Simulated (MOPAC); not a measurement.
# RM1 run of S8 (cyclooctasulfur)

Aim: the adiabatic ionisation energy of S8 (cyclooctasulfur) at RM1, from 2 runs. 

The calculation is run with MOPAC 23.2.5.

4 further runs of the same task are left out: 1 that didn't finish, 3 set aside as unsound or not needed.

**The experiment to reproduce.**

From NIST-JANAF tables, for the gas at 298.15 K: heat of formation 24 kcal/mol.

The results are compared with them further down.

## (1) The system as given

S8: 8 atoms, total charge 0, spin state singlet. As SMILES, `S1SSSSSSS1`. All atoms were displaced at random from a relaxed shape. The run starts from this shape.

Bond lengths: S1–S2 2.078 Å, S2–S3 2.076 Å, S3–S4 2.023 Å, S4–S5 2.064 Å, S5–S6 2.077 Å, S6–S7 2.054 Å, S1–S8 2.038 Å, S7–S8 2.050 Å. Angles: S1–S2–S3 107.7°, S2–S1–S8 107.9°, S2–S3–S4 108.1°, S3–S4–S5 108.0°, S4–S5–S6 108.4°, S5–S6–S7 106.9°, S6–S7–S8 108.1°, S1–S8–S7 108.5°.

## (2) A geometry optimisation at RM1

input.mop

```
RM1 BONDS GRADIENTS GNORM=0.01 DISP EF CYCLES=300 AUX(PRECISION=9) THREADS=1
S8
S1SSSSSSS1
S     -0.215676 +1    -1.463053 +1     1.902696 +1
S      1.290635 +1    -1.968706 +1     0.564280 +1
S      2.394575 +1    -0.252672 +1     0.180547 +1
S      1.744861 +1     0.537233 +1    -1.565269 +1
S      0.432208 +1     2.067794 +1    -1.123384 +1
S     -1.505932 +1     1.346391 +1    -1.319083 +1
S     -2.160551 +1     0.870936 +1     0.568329 +1
S     -1.923207 +1    -1.147440 +1     0.835101 +1
```

On the command line:

```sh
$ mopac input.mop
```

input.out:

```text
MOPAC v23.2.5
RM1 CALCULATION RESULTS
[...]
 *  GNORM      - EXIT WHEN GRADIENT NORM DROPS BELOW 0.010
[...]
           Empirical Formula: S8  =     8 atoms
      MOLECULAR POINT GROUP   :   C4v
[...]
 CYCLE:     1 TIME:   0.004 TIME LEFT:  2.00D  GRAD.:    39.190 HEAT:  23.79674
[...]
 CYCLE:    35 TIME:   0.000 TIME LEFT:  2.00D  GRAD.:     0.006 HEAT:  22.46389
[...]
     SCF FIELD WAS ACHIEVED
[...]
                              SUM =         22.46389 KCAL/MOL = FINAL HEAT OF FORMATION
          TOTAL ENERGY            =      -1505.14999 EV
          ELECTRONIC ENERGY       =      -5833.68074 EV
          CORE-CORE REPULSION     =       4328.53075 EV
          COSMO AREA              =        197.22 SQUARE ANGSTROMS
          COSMO VOLUME            =        226.00 CUBIC ANGSTROMS
          GRADIENT NORM           =          0.00628          =       0.00222 PER ATOM
          IONIZATION POTENTIAL    =          9.947480 EV
          HOMO LUMO ENERGIES (EV) =         -9.947 -2.858
          NO. OF FILLED LEVELS    =         24
          MOLECULAR WEIGHT        =        256.4800         POINT GROUP:  D4d
[...]
                             CARTESIAN COORDINATES
   1    S       -0.197833333    -1.442969616     1.883081980
   2    S        1.267780201    -1.938878819     0.555485672
   3    S        2.362217608    -0.256068946     0.199145270
   4    S        1.710263945     0.533251687    -1.563901476
   5    S        0.426898299     2.052223580    -1.114174327
   6    S       -1.468407708     1.325137440    -1.302555460
   7    S       -2.133573638     0.864488306     0.568745174
   8    S       -1.910432373    -1.146700634     0.817390167
           Empirical Formula: S8  =     8 atoms
      MOLECULAR POINT GROUP   :   D4d
[...]
              NET ATOMIC CHARGES AND DIPOLE CONTRIBUTIONS
  ATOM NO.   TYPE          CHARGE      No. of ELECS.   s-Pop       p-Pop
    1          S           0.000014        6.0000     1.96630     4.03369
    2          S          -0.000028        6.0000     1.96630     4.03373
    3          S           0.000011        6.0000     1.96630     4.03369
    4          S           0.000028        6.0000     1.96630     4.03368
    5          S          -0.000041        6.0000     1.96629     4.03375
    6          S           0.000015        6.0000     1.96629     4.03369
    7          S           0.000010        6.0000     1.96630     4.03369
    8          S          -0.000009        6.0000     1.96630     4.03371
 DIPOLE           X         Y         Z       TOTAL
 POINT-CHG.    -0.000     0.000    -0.000     0.000
 HYBRID         0.000    -0.000     0.000     0.000
 SUM            0.000    -0.000    -0.000     0.000
[...]
 * JOB ENDED NORMALLY *
[...]
```

It took 0.12 s on 1 thread of Arm Neoverse N1, shared host.

Steps, from the record of the run:

| step | energy from the first frame kept (eV) | largest force (eV/Å) |
| --- | --- | --- |
| 0 | 0.0000 | 0.7658 |
| 2 | -0.0401 | 0.4479 |
| 4 | -0.0509 | 0.1980 |
| 6 | -0.0545 | 0.1163 |
| 8 | -0.0569 | 0.0499 |
| 10 | -0.0574 | 0.0279 |
| 12 | -0.0577 | 0.0174 |
| 14 | -0.0578 | 0.0067 |
| 16 | -0.0578 | 0.0049 |
| 18 | -0.0578 | 0.0043 |
| 20 | -0.0578 | 0.0079 |
| 22 | -0.0578 | 0.0021 |
| 24 | -0.0578 | 0.0059 |
| 26 | -0.0577 | 0.0208 |
| 28 | -0.0578 | 0.0016 |
| 30 | -0.0578 | 0.0017 |
| 32 | -0.0578 | 0.0006 |
| 34 | -0.0578 | 0.0001 |

After the run. Bond lengths: S1–S2 2.039 Å, S2–S3 2.039 Å, S3–S4 2.039 Å, S4–S5 2.039 Å, S5–S6 2.039 Å, S6–S7 2.039 Å, S1–S8 2.039 Å, S7–S8 2.039 Å. Angles: S1–S2–S3 107.4°, S2–S1–S8 107.4°, S2–S3–S4 107.4°, S3–S4–S5 107.4°, S4–S5–S6 107.4°, S5–S6–S7 107.4°, S6–S7–S8 107.4°, S1–S8–S7 107.4°.

## (3) The doublet cation: a structure relaxation at RM1

run.mop

```
RM1 DISP GNORM=0.05 CHARGE=1 CYCLES=300 DOUBLET AUX(PRECISION=9) THREADS=1
RM1 optimise

S     -0.197833 +1    -1.442970 +1     1.883082 +1
S      1.267780 +1    -1.938879 +1     0.555486 +1
S      2.362218 +1    -0.256069 +1     0.199145 +1
S      1.710264 +1     0.533252 +1    -1.563901 +1
S      0.426898 +1     2.052224 +1    -1.114174 +1
S     -1.468408 +1     1.325137 +1    -1.302555 +1
S     -2.133574 +1     0.864488 +1     0.568745 +1
S     -1.910432 +1    -1.146701 +1     0.817390 +1
```

On the command line:

```sh
$ mopac run.mop
```

run.out, shortened:

```text
MOPAC v23.2.5
RM1 CALCULATION RESULTS
[...]
 *  GNORM      - EXIT WHEN GRADIENT NORM DROPS BELOW 0.050
[...]
           Empirical Formula: S8  =     8 atoms
      MOLECULAR POINT GROUP   :   D4d
[...]
 CYCLE:     1 TIME:   0.012 TIME LEFT:  2.00D  GRAD.:    39.508 HEAT:  248.7944
[...]
 CYCLE:   113 TIME:   0.004 TIME LEFT:  2.00D  GRAD.:     0.043 HEAT:  241.5855
[...]
     SCF FIELD WAS ACHIEVED
[...]
                              SUM =        241.58552 KCAL/MOL = FINAL HEAT OF FORMATION
          TOTAL ENERGY            =      -1495.64798 EV
          ELECTRONIC ENERGY       =      -5798.98050 EV
          CORE-CORE REPULSION     =       4303.33252 EV
          COSMO AREA              =        198.06 SQUARE ANGSTROMS
          COSMO VOLUME            =        225.43 CUBIC ANGSTROMS
          GRADIENT NORM           =          0.04331          =       0.01531 PER ATOM
          IONIZATION POTENTIAL    =         14.160198 EV
          ALPHA SOMO LUMO (EV)    =        -14.160 -7.863
          BETA  SOMO LUMO (EV)    =        -14.413 -8.442
          NO. OF ALPHA ELECTRONS  =         24
          NO. OF BETA  ELECTRONS  =         23
          MOLECULAR WEIGHT        =        256.4800         POINT GROUP:  Cs
[...]
                             CARTESIAN COORDINATES
[...]
              NET ATOMIC CHARGES AND DIPOLE CONTRIBUTIONS
  ATOM NO.   TYPE          CHARGE      No. of ELECS.   s-Pop       p-Pop
    1          S           0.107297        5.8927     1.97366     3.91904
    2          S           0.082406        5.9176     1.97322     3.94437
    3          S           0.090379        5.9096     1.97077     3.93885
    4          S           0.129970        5.8700     1.96427     3.90576
    5          S           0.287916        5.7121     1.94780     3.76428
    6          S           0.128725        5.8713     1.96433     3.90694
    7          S           0.090828        5.9092     1.97078     3.93839
    8          S           0.082480        5.9175     1.97323     3.94429
 DIPOLE           X         Y         Z       TOTAL
 POINT-CHG.     0.392     2.196    -2.023     3.011
 HYBRID        -0.075    -0.471     0.543     0.722
 SUM            0.316     1.725    -1.480     2.295
[...]
                    (S**2)  =    0.773734
[...]
 * JOB ENDED NORMALLY *
[...]
```

It took 0.55 s on 1 thread of Arm Neoverse N1, shared host.

Steps, from the record of the run:

| step | energy from the first frame kept (eV) | largest force (eV/Å) |
| --- | --- | --- |
| 0 | 0.0000 | 0.6067 |
| 5 | -0.1529 | 0.1124 |
| 10 | -0.1581 | 0.0255 |
| 15 | -0.1677 | 0.0566 |
| 20 | -0.1869 | 0.0785 |
| 25 | -0.2158 | 0.1025 |
| 30 | -0.2217 | 0.1514 |
| 35 | -0.2263 | 0.1526 |
| 40 | -0.2487 | 0.1519 |
| 45 | -0.2492 | 0.1475 |
| 50 | -0.2517 | 0.1347 |
| 55 | -0.2658 | 0.0755 |
| 60 | -0.2781 | 0.1648 |
| 65 | -0.2885 | 0.0804 |
| 70 | -0.3046 | 0.0444 |
| 75 | -0.3053 | 0.0084 |
| 80 | -0.3054 | 0.0039 |
| 85 | -0.3054 | 0.0054 |
| 90 | -0.3055 | 0.0263 |
| 95 | -0.3100 | 0.1278 |
| 100 | -0.3123 | 0.0352 |
| 105 | -0.3126 | 0.0095 |
| 110 | -0.3126 | 0.0025 |
| 112 | -0.3126 | 0.0012 |

After the run. Bond lengths: S1–S2 2.035 Å, S2–S3 2.037 Å, S3–S4 2.024 Å, S4–S5 2.009 Å, S5–S6 2.009 Å, S6–S7 2.024 Å, S1–S8 2.035 Å, S7–S8 2.037 Å. Angles: S1–S2–S3 105.5°, S2–S1–S8 107.8°, S2–S3–S4 109.9°, S3–S4–S5 119.8°, S4–S5–S6 123.9°, S5–S6–S7 119.8°, S6–S7–S8 109.9°, S1–S8–S7 105.5°.

## (4) What came out

At RM1:

```
                                                               quantity           value
                                    run 1, RM1: total energy at the end    -55.31324 Eh
                                              run 1, RM1: dipole moment          0.00 D
                                                run 1, RM1: HOMO energy        -9.95 eV
                                                run 1, RM1: LUMO energy        -2.86 eV
                                              run 1, RM1: HOMO–LUMO gap         7.09 eV
                                          run 1, RM1: heat of formation   22.5 kcal/mol
                                doublet cation: total energy at the end    -54.96405 Eh
                             doublet cation: HOMO energy (over α and β)       -14.16 eV
                             doublet cation: LUMO energy (over α and β)        -8.44 eV
                                      doublet cation: heat of formation  241.6 kcal/mol
                                                   doublet cation: ⟨S²⟩           0.774
adiabatic ionisation energy (to the doublet cation, no zero-point term)        9.502 eV
```

**Reading.** The adiabatic ionisation energy (to the doublet cation, no zero-point term) is 9.50 eV (219 kcal/mol). The optimisation (run 1, RM1) took 34 steps and changed the energy by -0.058 eV. The measured heat of formation at 298 K is 24.0 kcal/mol (NIST-JANAF tables); the method is off by -1.5 kcal/mol. The optimisation (doublet cation) took 112 steps and changed the energy by -0.313 eV.
